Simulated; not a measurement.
**FH4N2OTa: single points with varied inputs**

How do the results and run time of FH4N2OTa respond when the settings are drawn wide?

Computed with an electronic-structure code, Gaussian basis. Level: the settings change from run to run.

## Step 1: The relaxed structure

An earlier PBE0-D4 in a triple-zeta def2 set relaxation fixed the geometry. Ta takes a core potential in def2 sets; no spin-orbit term is included.

SMILES `[NH]=[Ta]([NH2])([OH])[F]`, 9 atoms, charge 0, spin multiplicity 1.

Atoms are counted from 1 here; the program's logs count them from 0.

Bond lengths: N1–Ta2 1.765 Å, N1–H6 1.005 Å, Ta2–N3 1.976 Å, Ta2–O4 1.909 Å, Ta2–F5 1.898 Å, N3–H7 1.007 Å, N3–H8 1.011 Å, O4–H9 0.956 Å. Angles: Ta2–N1–H6 173.0°, N1–Ta2–N3 104.2°, N1–Ta2–O4 111.5°, N1–Ta2–F5 111.9°, N3–Ta2–O4 110.0°, N3–Ta2–F5 110.8°, O4–Ta2–F5 108.5°, Ta2–N3–H7 125.8°, Ta2–N3–H8 123.7°, H7–N3–H8 110.5°, Ta2–O4–H9 131.7°.

Coordinates:

```
atom    x (Å)    y (Å)    z (Å)
  N1   0.4359   1.3526  -0.9618
 Ta2  -0.0579   0.3225   0.3841
  N3   0.8828  -1.3840   0.0584
  O4  -1.9453   0.0356   0.3898
  F5   0.4447   1.0586   2.0593
  H6   0.7009   2.0345  -1.6514
  H7   1.5276  -1.5671  -0.6934
  H8   0.7339  -2.2194   0.6073
  H9  -2.6342   0.3204  -0.2092
```

## Step 2: PBE0/def2-TZVPD

Set apart from the defaults: unrestricted orbitals, atoms shaken by 0.03 Å, a point charge of 2.00 e beside it.

in.yaml

```yaml
crystal:
  periodic: [false, false, false]
  atoms:
    - {symbol: N, position_ang: [0.420047, 1.403144, -0.940804]}
    - {symbol: Ta, position_ang: [-0.049450, 0.338217, 0.361683]}
    - {symbol: N, position_ang: [0.922387, -1.405451, 0.085950]}
    - {symbol: O, position_ang: [-1.937962, 0.029619, 0.457623]}
    - {symbol: F, position_ang: [0.405559, 1.020153, 2.019122]}
    - {symbol: H, position_ang: [0.699111, 1.979214, -1.680743]}
    - {symbol: H, position_ang: [1.509799, -1.600631, -0.682297]}
    - {symbol: H, position_ang: [0.755480, -2.251587, 0.584639]}
    - {symbol: H, position_ang: [-2.659663, 0.324198, -0.227558]}
basis:
  gaussian: {orbitals: def2-TZVPD, point_charges: [{charge: 2.00, position_ang: [6.101, 0.100, -0.407]}]}
magnetization: {spin_polarized: true, initial_magnetization: 0}
hamiltonian: {xc: {name: PBE0}}
output: {forces: true}
```

On the command line:

```
$ dft run in.yaml --threads 4 --pin off --events-out ev --progress --plain --max-ram 10444MiB
```

Log, shortened:

```text
Functional definition: PBE0
  name "PBE0"
  cite "Adamo & Barone, J. Chem. Phys. 110, 6158 (1999) doi:10.1063/1.478522"
  cite "Perdew, Burke & Ernzerhof, Phys. Rev. Lett. 77, 3865 (1996) doi:10.1103/PhysRevLett.77.3865"
  parent pbe
[...]
1378 factors; their error is unknown
[...]
mean field -9361.32091495 eV, -344.0221982933 hartree, gradient 4.7e-5 eV, S^2 0.000000; 0 other end points of the search recorded, 0 dependent functions left out
[...]
reference -9361.32097921 eV, -344.0222006548 hartree; 24, 24 occupied and 209, 209 virtual orbitals, 1378 factors
Total energy: -9361.32097921 eV, -344.0222006548 hartree
Atom 0 at     0.420047     1.403144    -0.940804 Å, force     0.650233    -0.271338    -0.155200 eV/Å
Atom 1 at    -0.049450     0.338217     0.361683 Å, force    -1.987147    -1.862863     0.592120 eV/Å
Atom 2 at     0.922387    -1.405451     0.085950 Å, force    -0.014871     1.157443     0.349586 eV/Å
Atom 3 at    -1.937962     0.029619     0.457623 Å, force    -1.450525     1.064576    -2.451998 eV/Å
Atom 4 at     0.405559     1.020153     2.019122 Å, force     0.638154     0.550857     0.993804 eV/Å
Atom 5 at     0.699111     1.979214    -1.680743 Å, force     0.118889     1.031114    -1.040923 eV/Å
Atom 6 at     1.509799    -1.600631    -0.682297 Å, force     0.416706    -0.256952    -0.971798 eV/Å
Atom 7 at     0.755480    -2.251587     0.584639 Å, force    -0.295657    -0.540936     0.459641 eV/Å
Atom 8 at    -2.659663     0.324198    -0.227558 Å, force     2.094819    -0.907978     2.155064 eV/Å
Dipole moment:    -0.616822    -0.256881    -0.368315 e Å
```

It took 12 s on 4 threads of Arm Neoverse N1, shared host; peak memory 0.78 GiB.

Largest force 3.140 eV/Å, dipole 3.66 D, ⟨S²⟩ 0.000.

## Step 3: BLYP/def2-mTZVP

Options: a grid of angular degree 11.

in.yaml

```yaml
crystal:
  periodic: [false, false, false]
  atoms:
    - {symbol: N, position_ang: [0.435933, 1.352637, -0.961793]}
    - {symbol: Ta, position_ang: [-0.057934, 0.322484, 0.384091]}
    - {symbol: N, position_ang: [0.882765, -1.383978, 0.058373]}
    - {symbol: O, position_ang: [-1.945335, 0.035626, 0.389809]}
    - {symbol: F, position_ang: [0.444744, 1.058586, 2.059254]}
    - {symbol: H, position_ang: [0.700895, 2.034461, -1.651414]}
    - {symbol: H, position_ang: [1.527604, -1.567080, -0.693387]}
    - {symbol: H, position_ang: [0.733862, -2.219418, 0.607282]}
    - {symbol: H, position_ang: [-2.634232, 0.320381, -0.209215]}
basis:
  gaussian: {orbitals: def2-mTZVP, final_grid: {core_spheres: 5, valence_spheres: 4, degree: 11}}
hamiltonian: {xc: {name: BLYP}}
output: {forces: true}
```

Launched as before.

Log, shortened:

```text
Functional definition: BLYP
  name "BLYP"
  cite "Becke, Phys. Rev. A 38, 3098 (1988) doi:10.1103/PhysRevA.38.3098"
  cite "Lee, Yang & Parr, Phys. Rev. B 37, 785 (1988) doi:10.1103/PhysRevB.37.785"
[...]
1084 factors; their error is unknown
[...]
mean field -9367.26990676 eV, -344.2408197099 hartree, gradient 2.3e-5 eV, S^2 0.000000; 0 other end points of the search recorded, 0 dependent functions left out
[...]
reference -9367.27015663 eV, -344.2408288923 hartree; 24, 24 occupied and 105, 105 virtual orbitals, 1084 factors
Total energy: -9367.27015663 eV, -344.2408288923 hartree
Atom 0 at     0.435933     1.352637    -0.961793 Å, force     0.328367     0.640365    -0.719620 eV/Å
Atom 1 at    -0.057934     0.322484     0.384091 Å, force    -0.416845    -0.568669     0.482414 eV/Å
Atom 2 at     0.882765    -1.383978     0.058373 Å, force     0.313818    -0.321340     0.032961 eV/Å
Atom 3 at    -1.945335     0.035626     0.389809 Å, force    -0.623560    -0.542066     0.595565 eV/Å
Atom 4 at     0.444744     1.058586     2.059254 Å, force     0.551608     0.618664     0.805618 eV/Å
Atom 5 at     0.700895     2.034461    -1.651414 Å, force     0.145680     0.368915    -0.325591 eV/Å
Atom 6 at     1.527604    -1.567080    -0.693387 Å, force     0.360147    -0.101080    -0.368610 eV/Å
Atom 7 at     0.733862    -2.219418     0.607282 Å, force    -0.158402    -0.401325     0.158342 eV/Å
Atom 8 at    -2.634232     0.320381    -0.209215 Å, force    -0.500813     0.306536    -0.661080 eV/Å
Dipole moment:    -0.123077    -0.298434    -0.398998 e Å
```

It took 1.2 s on 4 threads of Arm Neoverse N1, shared host.

Largest force 1.156 eV/Å, dipole 2.47 D.

## Step 4: wB97X/def2-SVPD

in.yaml: that of step 3 with these lines changed.

```diff
@@ -13,4 +13,4 @@
 basis:
-  gaussian: {orbitals: def2-mTZVP, final_grid: {core_spheres: 5, valence_spheres: 4, degree: 11}}
-hamiltonian: {xc: {name: BLYP}}
+  gaussian: {orbitals: def2-SVPD}
+hamiltonian: {xc: {name: wB97X}}
 output: {forces: true}
```

Same command.

Log, shortened:

```text
Functional definition: wB97X
  name "wB97X"
  cite "Chai & Head-Gordon, J. Chem. Phys. 128, 084106 (2008) doi:10.1063/1.2834918"
  cite "Becke, J. Chem. Phys. 107, 8554 (1997) doi:10.1063/1.475007"
[...]
  # The coefficients of nought are those of the uniform gas.
[...]
      + exact_x_lr(omega)
[...]
      + integral(e_c_pw_opposite_spin*poly(b97_u_opposite, 1, cos1, cos2, cos3, cos4))
1292 factors; their error is unknown
470 factors; integrals over basis functions are off by at most 1.1e-5 eV
[...]
mean field -9359.12334655 eV, -343.9414391439 hartree, gradient 4.6e-5 eV, S^2 0.000000; 0 other end points of the search recorded, 0 dependent functions left out
[...]
reference -9359.12330010 eV, -343.9414374370 hartree; 24, 24 occupied and 129, 129 virtual orbitals, 1292 factors
Total energy: -9359.12330010 eV, -343.9414374370 hartree
Atom 0 at     0.435933     1.352637    -0.961793 Å, force    -0.074414    -0.122852     0.168169 eV/Å
Atom 1 at    -0.057934     0.322484     0.384091 Å, force     0.229876     0.048644    -0.420204 eV/Å
Atom 2 at     0.882765    -1.383978     0.058373 Å, force    -0.029674    -0.018629     0.033464 eV/Å
Atom 3 at    -1.945335     0.035626     0.389809 Å, force    -0.322474    -0.030866    -0.042690 eV/Å
Atom 4 at     0.444744     1.058586     2.059254 Å, force     0.145865     0.207403     0.468754 eV/Å
Atom 5 at     0.700895     2.034461    -1.651414 Å, force     0.051793     0.131699    -0.142276 eV/Å
Atom 6 at     1.527604    -1.567080    -0.693387 Å, force     0.154100    -0.046254    -0.166557 eV/Å
Atom 7 at     0.733862    -2.219418     0.607282 Å, force    -0.017587    -0.157463     0.107151 eV/Å
Atom 8 at    -2.634232     0.320381    -0.209215 Å, force    -0.137484    -0.011683    -0.005811 eV/Å
Dipole moment:    -0.124895    -0.304755    -0.379428 e Å
```

Wall time 10 s (4 threads of Arm Neoverse N1, shared host); peak memory 0.5 GiB.

Largest force 0.533 eV/Å, dipole 2.41 D.

## Step 5: HF/def2-TZVPD

Options: multiplicity 3.

in.yaml: that of step 4 with these lines changed.

```diff
@@ -13,4 +13,5 @@
 basis:
-  gaussian: {orbitals: def2-SVPD}
-hamiltonian: {xc: {name: wB97X}}
+  gaussian: {orbitals: def2-TZVPD}
+magnetization: {spin_polarized: true, initial_magnetization: 2}
+hamiltonian: {xc: {name: HF}}
 output: {forces: true}
```

Launched as before.

Log, shortened:

```text
Functional definition: HF
  name "HF"
  cite "Fock, Z. Phys. 61, 126 (1930) doi:10.1007/BF01340294"
  parent pbe
[...]
1578 factors; their error is unknown
[...]
mean field -9309.17748342 eV, -342.1059625286 hartree, gradient 8.2e-6 eV, S^2 2.012779; 4 other end points of the search recorded, 0 dependent functions left out
[...]
reference -9309.17748342 eV, -342.1059625286 hartree; 25, 23 occupied and 208, 210 virtual orbitals, 1578 factors
Total energy: -9309.17748342 eV, -342.1059625286 hartree
Atom 0 at     0.435933     1.352637    -0.961793 Å, force     3.033949     7.437327    -8.634947 eV/Å
Atom 1 at    -0.057934     0.322484     0.384091 Å, force    -2.508640    -6.729618     8.362175 eV/Å
Atom 2 at     0.882765    -1.383978     0.058373 Å, force     0.222944    -0.976027     0.061734 eV/Å
Atom 3 at    -1.945335     0.035626     0.389809 Å, force    -1.947180     0.538415    -1.098424 eV/Å
Atom 4 at     0.444744     1.058586     2.059254 Å, force     0.596344     0.532407     0.553422 eV/Å
Atom 5 at     0.700895     2.034461    -1.651414 Å, force    -0.054208    -0.465816     0.266986 eV/Å
Atom 6 at     1.527604    -1.567080    -0.693387 Å, force    -0.283079    -0.068597     0.302569 eV/Å
Atom 7 at     0.733862    -2.219418     0.607282 Å, force     0.328009     0.330985    -0.412515 eV/Å
Atom 8 at    -2.634232     0.320381    -0.209215 Å, force     0.611860    -0.599076     0.598999 eV/Å
Dipole moment:     0.022552     0.132020    -0.791935 e Å
```

Run time: 82 s. Hardware: 4 threads of Arm Neoverse N1, shared host; peak memory 1 GiB.

Largest force 11.793 eV/Å, dipole 3.86 D, ⟨S²⟩ 2.013.

## Step 6: HF/def2-TZVPD

Options: atoms shaken by 0.08 Å.

in.yaml

```yaml
crystal:
  periodic: [false, false, false]
  atoms:
    - {symbol: N, position_ang: [0.534311, 1.339371, -0.995993]}
    - {symbol: Ta, position_ang: [-0.049903, 0.268852, 0.383272]}
    - {symbol: N, position_ang: [0.953642, -1.385644, 0.071316]}
    - {symbol: O, position_ang: [-2.038574, 0.024858, 0.335057]}
    - {symbol: F, position_ang: [0.502969, 0.981592, 2.005814]}
    - {symbol: H, position_ang: [0.714440, 1.943094, -1.573516]}
    - {symbol: H, position_ang: [1.682875, -1.559076, -0.574094]}
    - {symbol: H, position_ang: [0.636462, -2.295782, 0.570132]}
    - {symbol: H, position_ang: [-2.624527, 0.225141, -0.135198]}
basis:
  gaussian: {orbitals: def2-TZVPD}
hamiltonian: {xc: {name: HF}}
output: {forces: true}
```

Same command.

Log, shortened:

```text
Functional definition: HF
  name "HF"
  cite "Fock, Z. Phys. 61, 126 (1930) doi:10.1007/BF01340294"
  parent pbe
[...]
1578 factors; their error is unknown
[...]
mean field -9310.60808703 eV, -342.1585362416 hartree, gradient 1.9e-5 eV, S^2 0.000000; 0 other end points of the search recorded, 0 dependent functions left out
[...]
reference -9310.60808703 eV, -342.1585362416 hartree; 24, 24 occupied and 209, 209 virtual orbitals, 1578 factors
Total energy: -9310.60808703 eV, -342.1585362416 hartree
Atom 0 at     0.534311     1.339371    -0.995993 Å, force    -3.943238   -10.213701    10.909903 eV/Å
Atom 1 at    -0.049903     0.268852     0.383272 Å, force    -0.726553     2.580905    -4.660078 eV/Å
Atom 2 at     0.953642    -1.385644     0.071316 Å, force    -1.507763    -2.888147     1.951286 eV/Å
Atom 3 at    -2.038574     0.024858     0.335057 Å, force    15.714736    -4.513454    11.049924 eV/Å
Atom 4 at     0.502969     0.981592     2.005814 Å, force    -0.005230     0.168421     0.783564 eV/Å
Atom 5 at     0.714440     1.943094    -1.573516 Å, force     2.484067     7.867864    -7.580746 eV/Å
Atom 6 at     1.682875    -1.559076    -0.574094 Å, force     0.142963    -0.154054    -0.196092 eV/Å
Atom 7 at     0.636462    -2.295782     0.570132 Å, force     1.184991     2.557775    -1.511920 eV/Å
Atom 8 at    -2.624527     0.225141    -0.135198 Å, force   -13.343972     4.594390   -10.745843 eV/Å
Dipole moment:    -0.093294    -0.466859    -0.140319 e Å
```

Run time: 4.7 s. Hardware: 4 threads of Arm Neoverse N1, shared host; peak memory 0.67 GiB.

Largest force 19.734 eV/Å, dipole 2.38 D.

(Part 1 of 2 ends here.)
